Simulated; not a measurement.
**CuNiO2 under changes of volume**

One of the cells (9.840 Å³/atom); the others are scaled copies at fixed shape and fractional positions:

```xyz
4
Lattice="2.7464 -1.4324 0.0000 2.7464 1.4324 0.0000 -2.7249 0.0000 5.0028" Properties=species:S:1:pos:R:3 pbc="T T T"
Cu    0.0000    0.0000    0.0000
Ni   -1.3624    0.0000    2.5014
O     0.3641    0.0000    3.6585
O     2.4038    0.0000    1.3443
```

The cell comes from a database or a generator and needn't be the stable form of this composition.

- Program: an electronic-structure code
- Functional: LDA
- Potentials or basis: built-in PAW
- Cutoff: 420 eV (not typed: the program's choice for these potentials)
- k mesh: 11 × 11 × 6
- Occupations: fermi-dirac, width 0.05 eV
- Spin: collinear spin, ferromagnetic start
- Starting moments: [0.6, 1.0, 0.0, 0.0] μB

```tsv
volume (Å³/atom)	energy over the lowest point (meV/atom)	pressure (GPa)	moment (μB per cell)	largest force (eV/Å)
9.250	0.00	-8.0	0.99	0.709
9.446	12.31	-11.9	0.99	0.683
9.643	29.12	-15.4	1.00	0.660
9.840	49.93	-18.4	1.00	0.640
10.037	74.24	-21.1	1.01	0.623
10.234	101.65	-23.4	1.01	0.608
10.430	?	?	?	?
```

Question: What does the run at 10.430 Å³/atom give?

Answer: Energy over the lowest point 131.74 meV/atom; pressure -25.5 GPa; moment 1.01 μB per cell; largest force 0.595 eV/Å.

Worked out: A Birch-Murnaghan fit of order 3 (a polynomial in V^(-2/3)) to the other rows has no minimum within the range. It gives 131.65 meV/atom at 10.430 Å³/atom, against the run's 131.74, and -dE/dV = -25.5 GPa, against -25.5. 

Energies are extrapolated to zero smearing.

Caveats: the PAW data sets come from PBE, with cores solved anew for the run's functional, which leaves a small shift of forces and pressure; the starting moments weren't kept.

Time and hardware: 7 timed runs behind this (LDA single point; inputs of 4 atoms) took 19 to 24 s of wall time each (median 20 s), on 2 threads of Arm Neoverse V2. Launch command: `dft run input.yaml --threads 2 --pin off --max-ram 5632MiB --backend cpu --events-out ev --progress --plain --runs-dir out`. The hosts were shared, and the program was a development build.
